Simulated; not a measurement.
**Rh: sliding across a plane**

Aim: for Rh, slide the crystal rigidly across a (1 1 1) plane.

Computed with an electronic-structure code (DFT PBEsol, scalar-relativistic, plane waves, PAW, unless a step's input says otherwise).

## (1) The starting structure

The structure is cubic, space group Fm-3m (No. 225). The conventional cell has a = 3.803 Å, b = 3.803 Å, c = 3.803 Å, α = 90.00°, β = 90.00°, γ = 90.00°. Rh (site symmetry m-3m) is surrounded by 12 Rh at 2.69 Å.

Coordinates:

```cif
data_structure
_symmetry_space_group_name_H-M 'Fm-3m'
_symmetry_Int_Tables_number 225
_cell_length_a 3.8031
_cell_length_b 3.8031
_cell_length_c 3.8031
_cell_angle_alpha 90.000
_cell_angle_beta 90.000
_cell_angle_gamma 90.000
_cell_volume 55.01
loop_
_atom_site_label
_atom_site_type_symbol
_atom_site_symmetry_multiplicity
_atom_site_Wyckoff_symbol
_atom_site_fract_x
_atom_site_fract_y
_atom_site_fract_z
_atom_site_occupancy
Rh1 Rh 4 a 0.00000 0.00000 0.00000 1
```

No relaxation comes first: the listed cell is the starting point.

## (2) The reference cell

The cell is repeated 6 times, 6 atoms in all. Reference values: F = -38032.4951 eV; pressure -5.09 GPa; largest force 0.000 eV/Å; gap on the mesh none (metal). It was computed beforehand with the settings of the runs below.

## (3) The scan: sliding across a plane

The cut lies on the cell's a–b face, a (1 1 1) plane of area 6.26 Å², between layers 2.20 Å apart (Rh below, Rh above); the cell is 13.2 Å thick. Vector c is tilted by f times 1·a + 1·b (length 4.658 Å) with the atoms' Cartesian places fixed: one unrelaxed fault per cell.

## (4) At f = 0.167

input.yaml

```yaml
crystal:
  lattice:
    - [1.90155, -1.90155, 0.0]
    - [1.90155, 0.0, -1.90155]
    - [8.24017677, 7.289211615, 7.289211615]
  atoms:
    - { symbol: Rh, position: [0.6527777783, 0.6527777783, 0.0833166667] }
    - { symbol: Rh, position: [-0.152805555, -0.152805555, 0.91665] }
    - { symbol: Rh, position: [0.2916611117, 0.2916611117, 0.2499833333] }
    - { symbol: Rh, position: [0.5694277783, 0.5694277783, 0.5833166667] }
    - { symbol: Rh, position: [-0.069455555, -0.069455555, 0.41665] }
    - { symbol: Rh, position: [0.2083111117, 0.2083111117, 0.7499833333] }
basis:
  ecutwfc: 420
kpoints:
  mp_grid: { grid: [20, 20, 4] }
hamiltonian:
  xc: pbesol
scf:
  occupations: { method: gaussian, width: 0.15 }
output:
  forces: true
  stress: true
  eigenvalues: true
```

Run with:

```console
$ dft run input.yaml --threads 2 --pin off --max-ram 5120MiB --backend cpu --events-out ev --progress --plain --runs-dir out
```

The log of the run, shortened:

```text
Warning: RAYON_NUM_THREADS=2 ignored (pool sized by the plan → 2); use --threads N
[...]
Pseudopotentials: kind: paw
Pseudopotential: Rh, paw, valence charge 17, recommended cutoff 420 eV (normal), Rh.paw
Functional definition: PBEsol
[...]
Crystal: 6 atoms, lattice volume = 82.510 Å³
Basis set: ecut = 420 eV, 1647 PW (Γ), exchange–correlation on 36×36×180 points (8 copies of the dense FFT grid, shifted against one another)
Bands: 62, of which v1, the nominal top of the filled ones, is band 51 counted from 1 (50 counted from 0)
Symmetry: 4 space group operations
Space group: C2/m (ITA 12), of the structure as read, at distance tolerance 4.4e-5 Å
k-points: 432 of 1600
[...]
SCF iter   1: F=—  HF=-38032.005938 eV  |F-HF|=—  |Δ(HF+E_count)|=         —  Δρ=2.51e-2  dr2=5.23e0  ethr=1.77e-3  ⟨swp⟩=5.6  Hψ=88865  notcnv=0  defer=111
[...]
SCF iter   8: F=-38031.926530 eV  HF=-38031.926530 eV  |F-HF|=6.43e-9  |Δ(HF+E_count)|=   2.92e-8  Δρ=4.71e-6  dr2=1.09e-8  ethr=9.80e-11  ⟨swp⟩=8.3  Hψ=92470  notcnv=0
[...]
SCF converged after 8 iterations
Free energy (F): -38031.926530 eV
[...]
E sigma→0 (E₀):  -38031.881461 eV
Entropy (-TS):   -0.090137 eV (-15.023 meV/atom)
Fermi energy:    22.238870 eV
[...]
--- Forces (eV/Å), atoms counted from 1 ---
  atom   1  Rh     0.57257300     1.56296190     1.56296190
  atom   2  Rh    -0.57257300    -1.56296190    -1.56296190
  atom   3  Rh    -0.09497399     0.02760524     0.02760524
  atom   4  Rh     0.03786776    -0.02630316    -0.02630316
  atom   5  Rh    -0.03786776     0.02630316     0.02630316
  atom   6  Rh     0.09497399    -0.02760524    -0.02760524
[...]
--- Stress (GPa, compression-positive) ---
       -5.915750       0.921355       0.921355
        0.921357       0.533790       6.247708
        0.921357       6.247708       0.533790
  P = ⅓ Tr σ = -1.6161 GPa (-16.161 kbar)
--- Band table (eV; the first three rows and the last of 432) ---
[...]
```

Run time: 46 s. Hardware: 2 threads of Intel Xeon Platinum 8175M at 2.50GHz (Skylake/Cascade Lake), shared host; peak memory 1.5 GiB.

## (5) At f = 0.333

input.yaml

```yaml
crystal:
  lattice:
    - [1.90155, -1.90155, 0.0]
    - [1.90155, 0.0, -1.90155]
    - [8.87377323, 6.972413385, 6.972413385]
  atoms:
    - { symbol: Rh, position: [0.6388972217, 0.6388972217, 0.0833166667] }
    - { symbol: Rh, position: [-0.305519445, -0.305519445, 0.91665] }
    - { symbol: Rh, position: [0.2500138883, 0.2500138883, 0.2499833333] }
    - { symbol: Rh, position: [0.4722472217, 0.4722472217, 0.5833166667] }
    - { symbol: Rh, position: [-0.138869445, -0.138869445, 0.41665] }
    - { symbol: Rh, position: [0.0833638883, 0.0833638883, 0.7499833333] }
basis:
  ecutwfc: 420
kpoints:
  mp_grid: { grid: [20, 20, 4] }
hamiltonian:
  xc: pbesol
scf:
  occupations: { method: gaussian, width: 0.15 }
output:
  forces: true
  stress: true
  eigenvalues: true
```

Run with:

```console
$ dft run input.yaml --threads 2 --pin off --max-ram 5120MiB --backend cpu --events-out ev --progress --plain --runs-dir out
```

The log of the run, shortened:

```text
[...]
SCF converged after 8 iterations
Free energy (F): -38031.658652 eV
[...]
E sigma→0 (E₀):  -38031.617939 eV
Entropy (-TS):   -0.081425 eV (-13.571 meV/atom)
Fermi energy:    22.263780 eV
[...]
--- Forces (eV/Å), atoms counted from 1 ---
  atom   1  Rh     2.17069266     2.17244924     2.17244924
  atom   2  Rh    -2.17069266    -2.17244924    -2.17244924
  atom   3  Rh    -0.03130810    -0.03070443    -0.03070443
  atom   4  Rh    -0.10822101    -0.10719359    -0.10719359
  atom   5  Rh     0.10822101     0.10719359     0.10719359
  atom   6  Rh     0.03130810     0.03070443     0.03070443
[...]
--- Stress (GPa, compression-positive) ---
        1.156797       5.362841       5.362841
        5.362841       1.154183       5.367890
        5.362841       5.367890       1.154183
  P = ⅓ Tr σ = 1.1551 GPa (11.551 kbar)
--- Band table (eV; the first three rows and the last of 432) ---
[...]
```

It took 49 s on 2 threads of Intel Xeon Platinum 8175M at 2.50GHz (Skylake/Cascade Lake), shared host; peak memory 1.5 GiB.

## (6) At f = 0.500

input.yaml

```yaml
crystal:
  lattice:
    - [1.90155, -1.90155, 0.0]
    - [1.90155, 0.0, -1.90155]
    - [9.50775, 6.655425, 6.655425]
  atoms:
    - { symbol: Rh, position: [0.6250083333, 0.6250083333, 0.0833166667] }
    - { symbol: Rh, position: [-0.458325, -0.458325, 0.91665] }
    - { symbol: Rh, position: [0.2083416667, 0.2083416667, 0.2499833333] }
    - { symbol: Rh, position: [0.3750083333, 0.3750083333, 0.5833166667] }
    - { symbol: Rh, position: [-0.208325, -0.208325, 0.41665] }
    - { symbol: Rh, position: [-0.0416583333, -0.0416583333, 0.7499833333] }
basis:
  ecutwfc: 420
kpoints:
  mp_grid: { grid: [20, 20, 4] }
hamiltonian:
  xc: pbesol
scf:
  occupations: { method: gaussian, width: 0.15 }
output:
  forces: true
  stress: true
  eigenvalues: true
  write_density: true
  write_potential: true
  elf: true
  volumetric_format: npy
```

Run with:

```console
$ dft run input.yaml --threads 2 --pin off --max-ram 5120MiB --backend cpu --events-out ev --progress --plain --runs-dir out
```

The log of the run, shortened:

```text
[...]
SCF converged after 8 iterations
Free energy (F): -38031.917139 eV
[...]
E sigma→0 (E₀):  -38031.872324 eV
Entropy (-TS):   -0.089630 eV (-14.938 meV/atom)
Fermi energy:    22.235383 eV
[...]
--- Forces (eV/Å), atoms counted from 1 ---
  atom   1  Rh     1.89145881     0.87399159     0.87399159
  atom   2  Rh    -1.89145881    -0.87399159    -0.87399159
  atom   3  Rh    -0.00307839    -0.00677774    -0.00677774
  atom   4  Rh    -0.07677320     0.02857428     0.02857428
  atom   5  Rh     0.07677320    -0.02857428    -0.02857428
  atom   6  Rh     0.00307839     0.00677774     0.00677774
[...]
--- Stress (GPa, compression-positive) ---
        3.142338       3.495560       3.495560
        3.495557      -3.928431       0.888545
        3.495557       0.888545      -3.928431
  P = ⅓ Tr σ = -1.5715 GPa (-15.715 kbar)
--- Band table (eV; the first three rows and the last of 432) ---
[...]
```

Run time: 65 s. Hardware: 2 threads of Intel Xeon Platinum 8175M at 2.50GHz (Skylake/Cascade Lake), shared host; peak memory 1.5 GiB.

The maps below are laid out on this run's own conventional cell (a, b, c = 4.658, 2.689, 13.379 Å).

Density in a lattice plane of the grid's cell (edges 4.66 and 13.38 Å, at 0.000 of the third edge), which holds Rh.

Values in e/Å³, 12 rows by 6 columns:
```
 0.29  0.35  0.30  5.16 13.17  0.76
 0.19  0.44  0.44  0.44  0.41  0.19
 0.77 13.49  5.26  0.30  0.36  0.29
 0.38  0.52  0.29  0.16  0.28  0.50
 0.76  0.29  0.36  0.30  5.13 13.17
 0.19  0.19  0.41  0.43  0.43  0.41
 0.29  0.76 13.17  5.12  0.30  0.36
 0.52  0.38  0.50  0.28  0.16  0.29
13.50  0.76  0.29  0.36  0.30  5.25
 0.43  0.19  0.19  0.41  0.45  0.44
 0.35  0.29  0.75 13.18  5.16  0.30
 0.18  0.18  0.25  0.63  0.63  0.25
```
Columns run along the first of these edges and rows up along the second, over one cell in 6 and 12 even steps from the bottom left corner. Atoms in the plane (fractional): Rh at (0.63, 0.92), Rh at (0.54, 0.08), Rh at (0.21, 0.75), Rh at (0.38, 0.42), Rh at (0.79, 0.58), Rh at (0.96, 0.25).

ELF in the same plane.

Ten even steps from ' ' (0.19) to '@' (0.78):
```
....    ==%%##  
......  %%@@##  
  ..  ....::    
  ==**........  
..@@@@==........
  ++++      ....
......      ::::
..........--@@@@
    ......--@@##
          ..    
    ++@@**  ....
..  ##@@##  ....
......::      ..
**::....      ==
@@==..........@@
++      ....  ++
..      ..::..  
......--@@@@....
....  --@@##  ..
        ....    
```
Columns run along the first of these edges and rows up along the second, over one cell in 8 and 20 even steps from the bottom left corner. Atoms in the plane (fractional): Rh at (0.63, 0.92), Rh at (0.54, 0.08), Rh at (0.21, 0.75), Rh at (0.38, 0.42), Rh at (0.79, 0.58), Rh at (0.96, 0.25).

Both are smooth fields of the valence electrons: close to the nuclei they are not physical.

## (7) f = 0.667

input.yaml

```yaml
crystal:
  lattice:
    - [1.90155, -1.90155, 0.0]
    - [1.90155, 0.0, -1.90155]
    - [10.14172677, 6.338436615, 6.338436615]
  atoms:
    - { symbol: Rh, position: [0.611119445, 0.611119445, 0.0833166667] }
    - { symbol: Rh, position: [-0.611130555, -0.611130555, 0.91665] }
    - { symbol: Rh, position: [0.166669445, 0.166669445, 0.2499833333] }
    - { symbol: Rh, position: [0.277769445, 0.277769445, 0.5833166667] }
    - { symbol: Rh, position: [-0.277780555, -0.277780555, 0.41665] }
    - { symbol: Rh, position: [-0.166680555, -0.166680555, 0.7499833333] }
basis:
  ecutwfc: 420
kpoints:
  mp_grid: { grid: [20, 20, 4] }
hamiltonian:
  xc: pbesol
scf:
  occupations: { method: gaussian, width: 0.15 }
output:
  forces: true
  stress: true
  eigenvalues: true
```

Run with:

```console
$ dft run input.yaml --threads 2 --pin off --max-ram 5120MiB --backend cpu --events-out ev --progress --plain --runs-dir out
```

The log of the run, shortened:

```text
Warning: RAYON_NUM_THREADS=2 ignored (pool sized by the plan → 2); use --threads N
[...]
[... 3 set-up lines as earlier in the session ...]
[...]
Crystal: 6 atoms, lattice volume = 82.510 Å³
Basis set: ecut = 420 eV, 1635 PW (Γ), exchange–correlation on 36×36×192 points (8 copies of the dense FFT grid, shifted against one another)
Bands: 62, of which v1, the nominal top of the filled ones, is band 51 counted from 1 (50 counted from 0)
[... 2 set-up lines as earlier in the session ...]
k-points: 432 of 1600
[...]
SCF iter   1: F=—  HF=-38032.430550 eV  |F-HF|=—  |Δ(HF+E_count)|=         —  Δρ=1.15e-2  dr2=2.55e-1  ethr=1.77e-3  ⟨swp⟩=5.7  Hψ=88849  notcnv=0  defer=85
[...]
SCF iter   7: F=-38032.410511 eV  HF=-38032.410511 eV  |F-HF|=3.38e-8  |Δ(HF+E_count)|=   9.39e-9  Δρ=4.46e-6  dr2=3.98e-8  ethr=9.80e-11  ⟨swp⟩=3.0  Hψ=73065  notcnv=0
[...]
SCF converged after 7 iterations
Free energy (F): -38032.410511 eV
[...]
E sigma→0 (E₀):  -38032.363075 eV
Entropy (-TS):   -0.094871 eV (-15.812 meV/atom)
Fermi energy:    22.255702 eV
[...]
--- Forces (eV/Å), atoms counted from 1 ---
  atom   1  Rh     0.07174541     0.07384853     0.07384853
  atom   2  Rh    -0.07174541    -0.07384853    -0.07384853
  atom   3  Rh     0.01181505     0.01157084     0.01157084
  atom   4  Rh     0.02427809     0.02546294     0.02546294
  atom   5  Rh    -0.02427809    -0.02546294    -0.02546294
  atom   6  Rh    -0.01181505    -0.01157084    -0.01157084
[...]
--- Stress (GPa, compression-positive) ---
       -4.727273      -0.104954      -0.104954
       -0.104954      -4.710910      -0.099727
       -0.104954      -0.099727      -4.710910
  P = ⅓ Tr σ = -4.7164 GPa (-47.164 kbar)
--- Band table (eV; the first three rows and the last of 432) ---
[...]
```

It took 50 s on 2 threads of Intel Xeon Platinum 8175M at 2.50GHz (Skylake/Cascade Lake), shared host; peak memory 1.5 GiB.

## (8) Point f = 0.833

input.yaml

```yaml
crystal:
  lattice:
    - [1.90155, -1.90155, 0.0]
    - [1.90155, 0.0, -1.90155]
    - [10.77532323, 6.021638385, 6.021638385]
  atoms:
    - { symbol: Rh, position: [0.5972388883, 0.5972388883, 0.0833166667] }
    - { symbol: Rh, position: [-0.763844445, -0.763844445, 0.91665] }
    - { symbol: Rh, position: [0.1250222217, 0.1250222217, 0.2499833333] }
    - { symbol: Rh, position: [0.1805888883, 0.1805888883, 0.5833166667] }
    - { symbol: Rh, position: [-0.347194445, -0.347194445, 0.41665] }
    - { symbol: Rh, position: [-0.2916277783, -0.2916277783, 0.7499833333] }
basis:
  ecutwfc: 420
kpoints:
  mp_grid: { grid: [20, 20, 4] }
hamiltonian:
  xc: pbesol
scf:
  occupations: { method: gaussian, width: 0.15 }
output:
  forces: true
  stress: true
  eigenvalues: true
```

Run with:

```console
$ dft run input.yaml --threads 2 --pin off --max-ram 5120MiB --backend cpu --events-out ev --progress --plain --runs-dir out
```

The log of the run, shortened:

```text
[...]
SCF converged after 7 iterations
Free energy (F): -38032.276180 eV
[...]
E sigma→0 (E₀):  -38032.232513 eV
Entropy (-TS):   -0.087335 eV (-14.556 meV/atom)
Fermi energy:    22.230013 eV
[...]
--- Forces (eV/Å), atoms counted from 1 ---
  atom   1  Rh     0.36573083     0.41440615     0.41440615
  atom   2  Rh    -0.36573083    -0.41440615    -0.41440615
  atom   3  Rh     0.08847679    -0.03296027    -0.03296027
  atom   4  Rh    -0.03070958     0.02140460     0.02140460
  atom   5  Rh     0.03070958    -0.02140460    -0.02140460
  atom   6  Rh    -0.08847679     0.03296027     0.03296027
[...]
--- Stress (GPa, compression-positive) ---
       -2.831991       1.220833       1.220833
        1.220831      -4.459615      -0.102429
        1.220831      -0.102429      -4.459615
  P = ⅓ Tr σ = -3.9171 GPa (-39.171 kbar)
--- Band table (eV; the first three rows and the last of 432) ---
[...]
```

Run time: 44 s. Hardware: 2 threads of Intel Xeon Platinum 8175M at 2.50GHz (Skylake/Cascade Lake), shared host; peak memory 1.5 GiB.

## (9) f = 0.083

input.yaml

```yaml
crystal:
  lattice:
    - [1.90155, -1.90155, 0.0]
    - [1.90155, 0.0, -1.90155]
    - [7.92299823, 7.447800885, 7.447800885]
  atoms:
    - { symbol: Rh, position: [0.6597263883, 0.6597263883, 0.0833166667] }
    - { symbol: Rh, position: [-0.076356945, -0.076356945, 0.91665] }
    - { symbol: Rh, position: [0.3125097217, 0.3125097217, 0.2499833333] }
    - { symbol: Rh, position: [0.6180763883, 0.6180763883, 0.5833166667] }
    - { symbol: Rh, position: [-0.034706945, -0.034706945, 0.41665] }
    - { symbol: Rh, position: [0.2708597217, 0.2708597217, 0.7499833333] }
basis:
  ecutwfc: 420
kpoints:
  mp_grid: { grid: [20, 20, 4] }
hamiltonian:
  xc: pbesol
scf:
  occupations: { method: gaussian, width: 0.15 }
output:
  forces: true
  stress: true
  eigenvalues: true
```

Run with:

```console
$ dft run input.yaml --threads 2 --pin off --max-ram 5120MiB --backend cpu --events-out ev --progress --plain --runs-dir out
```

The log of the run, shortened:

```text
Warning: RAYON_NUM_THREADS=2 ignored (pool sized by the plan → 2); use --threads N
[...]
[... 3 set-up lines as earlier in the session ...]
[...]
Crystal: 6 atoms, lattice volume = 82.510 Å³
Basis set: ecut = 420 eV, 1639 PW (Γ), exchange–correlation on 36×36×180 points (8 copies of the dense FFT grid, shifted against one another)
Bands: 62, of which v1, the nominal top of the filled ones, is band 51 counted from 1 (50 counted from 0)
[... 2 set-up lines as earlier in the session ...]
k-points: 432 of 1600
[...]
SCF iter   1: F=—  HF=-38032.348775 eV  |F-HF|=—  |Δ(HF+E_count)|=         —  Δρ=1.27e-2  dr2=6.97e-1  ethr=1.77e-3  ⟨swp⟩=5.6  Hψ=87958  notcnv=0  defer=105
[...]
SCF iter   7: F=-38032.324483 eV  HF=-38032.324484 eV  |F-HF|=2.35e-8  |Δ(HF+E_count)|=   6.37e-8  Δρ=6.64e-6  dr2=3.56e-8  ethr=9.80e-11  ⟨swp⟩=8.1  Hψ=92734  notcnv=0
[...]
SCF converged after 7 iterations
Free energy (F): -38032.324483 eV
[...]
E sigma→0 (E₀):  -38032.281300 eV
Entropy (-TS):   -0.086366 eV (-14.394 meV/atom)
Fermi energy:    22.234472 eV
[...]
--- Forces (eV/Å), atoms counted from 1 ---
  atom   1  Rh    -0.29383158     0.66170239     0.66170239
  atom   2  Rh     0.29383158    -0.66170239    -0.66170239
  atom   3  Rh    -0.05348804     0.01491007     0.01491007
  atom   4  Rh     0.03789893    -0.01571393    -0.01571393
  atom   5  Rh    -0.03789893     0.01571393     0.01571393
  atom   6  Rh     0.05348804    -0.01491007    -0.01491007
[...]
--- Stress (GPa, compression-positive) ---
       -7.762387      -0.743941      -0.743941
       -0.743941      -2.313070       3.597262
       -0.743941       3.597262      -2.313070
  P = ⅓ Tr σ = -4.1295 GPa (-41.295 kbar)
--- Band table (eV; the first three rows and the last of 432) ---
[...]
```

Run time: 44 s. Hardware: 2 threads of Intel Xeon Platinum 8175M at 2.50GHz (Skylake/Cascade Lake), shared host; peak memory 1.5 GiB.

## (10) Point f = 0.250

input.yaml

```yaml
crystal:
  lattice:
    - [1.90155, -1.90155, 0.0]
    - [1.90155, 0.0, -1.90155]
    - [8.556975, 7.1308125, 7.1308125]
  atoms:
    - { symbol: Rh, position: [0.6458375, 0.6458375, 0.0833166667] }
    - { symbol: Rh, position: [-0.2291625, -0.2291625, 0.91665] }
    - { symbol: Rh, position: [0.2708375, 0.2708375, 0.2499833333] }
    - { symbol: Rh, position: [0.5208375, 0.5208375, 0.5833166667] }
    - { symbol: Rh, position: [-0.1041625, -0.1041625, 0.41665] }
    - { symbol: Rh, position: [0.1458375, 0.1458375, 0.7499833333] }
basis:
  ecutwfc: 420
kpoints:
  mp_grid: { grid: [20, 20, 4] }
hamiltonian:
  xc: pbesol
scf:
  occupations: { method: gaussian, width: 0.15 }
output:
  forces: true
  stress: true
  eigenvalues: true
```

Run with:

```console
$ dft run input.yaml --threads 2 --pin off --max-ram 5120MiB --backend cpu --events-out ev --progress --plain --runs-dir out
```

The log of the run, shortened:

```text
[...]
SCF converged after 8 iterations
Free energy (F): -38031.699603 eV
[...]
E sigma→0 (E₀):  -38031.657691 eV
Entropy (-TS):   -0.083824 eV (-13.971 meV/atom)
Fermi energy:    22.253954 eV
[...]
--- Forces (eV/Å), atoms counted from 1 ---
  atom   1  Rh     1.82078389     2.00169330     2.00169330
  atom   2  Rh    -1.82078389    -2.00169330    -2.00169330
  atom   3  Rh    -0.09700275     0.00255971     0.00255971
  atom   4  Rh    -0.04266201    -0.08944493    -0.08944493
  atom   5  Rh     0.04266201     0.08944493     0.08944493
  atom   6  Rh     0.09700275    -0.00255971    -0.00255971
[...]
--- Stress (GPa, compression-positive) ---
       -1.323850       3.890772       3.890772
        3.890771       1.367133       6.122475
        3.890771       6.122475       1.367133
  P = ⅓ Tr σ = 0.4701 GPa (4.701 kbar)
--- Band table (eV; the first three rows and the last of 432) ---
[...]
```

Run time: 49 s. Hardware: 2 threads of Intel Xeon Platinum 8175M at 2.50GHz (Skylake/Cascade Lake), shared host; peak memory 1.5 GiB.

## (11) At f = 0.417

input.yaml

```yaml
crystal:
  lattice:
    - [1.90155, -1.90155, 0.0]
    - [1.90155, 0.0, -1.90155]
    - [9.19095177, 6.813824115, 6.813824115]
  atoms:
    - { symbol: Rh, position: [0.6319486117, 0.6319486117, 0.0833166667] }
    - { symbol: Rh, position: [-0.381968055, -0.381968055, 0.91665] }
    - { symbol: Rh, position: [0.2291652783, 0.2291652783, 0.2499833333] }
    - { symbol: Rh, position: [0.4235986117, 0.4235986117, 0.5833166667] }
    - { symbol: Rh, position: [-0.173618055, -0.173618055, 0.41665] }
    - { symbol: Rh, position: [0.0208152783, 0.0208152783, 0.7499833333] }
basis:
  ecutwfc: 420
kpoints:
  mp_grid: { grid: [20, 20, 4] }
hamiltonian:
  xc: pbesol
scf:
  occupations: { method: gaussian, width: 0.15 }
output:
  forces: true
  stress: true
  eigenvalues: true
```

Run with:

```console
$ dft run input.yaml --threads 2 --pin off --max-ram 5120MiB --backend cpu --events-out ev --progress --plain --runs-dir out
```

The log of the run, shortened:

```text
Warning: RAYON_NUM_THREADS=2 ignored (pool sized by the plan → 2); use --threads N
[...]
[... 3 set-up lines as earlier in the session ...]
[...]
Crystal: 6 atoms, lattice volume = 82.510 Å³
Basis set: ecut = 420 eV, 1643 PW (Γ), exchange–correlation on 36×36×180 points (8 copies of the dense FFT grid, shifted against one another)
Bands: 62, of which v1, the nominal top of the filled ones, is band 51 counted from 1 (50 counted from 0)
[... 2 set-up lines as earlier in the session ...]
k-points: 432 of 1600
[...]
SCF iter   1: F=—  HF=-38031.782257 eV  |F-HF|=—  |Δ(HF+E_count)|=         —  Δρ=2.53e-2  dr2=5.24e0  ethr=1.77e-3  ⟨swp⟩=5.6  Hψ=89505  notcnv=0  defer=103
[...]
SCF iter   8: F=-38031.696973 eV  HF=-38031.696973 eV  |F-HF|=7.29e-9  |Δ(HF+E_count)|=   2.11e-8  Δρ=5.48e-6  dr2=1.33e-8  ethr=9.80e-11  ⟨swp⟩=8.4  Hψ=94449  notcnv=0
[...]
SCF converged after 8 iterations
Free energy (F): -38031.696973 eV
[...]
E sigma→0 (E₀):  -38031.654705 eV
Entropy (-TS):   -0.084536 eV (-14.089 meV/atom)
Fermi energy:    22.252865 eV
[...]
--- Forces (eV/Å), atoms counted from 1 ---
  atom   1  Rh     2.05700135     1.88443705     1.88443705
  atom   2  Rh    -2.05700135    -1.88443705    -1.88443705
  atom   3  Rh     0.03463073    -0.06024331    -0.06024331
  atom   4  Rh    -0.11676026    -0.04962705    -0.04962705
  atom   5  Rh     0.11676026     0.04962705     0.04962705
  atom   6  Rh    -0.03463073     0.06024331     0.06024331
[...]
--- Stress (GPa, compression-positive) ---
        2.551490       5.152200       5.152200
        5.152203      -0.545676       3.582500
        5.152203       3.582500      -0.545676
  P = ⅓ Tr σ = 0.4867 GPa (4.867 kbar)
--- Band table (eV; the first three rows and the last of 432) ---
[...]
```

It took 47 s on 2 threads of Intel Xeon Platinum 8175M at 2.50GHz (Skylake/Cascade Lake), shared host; peak memory 1.5 GiB.

(Continued in part 2 of 2.)
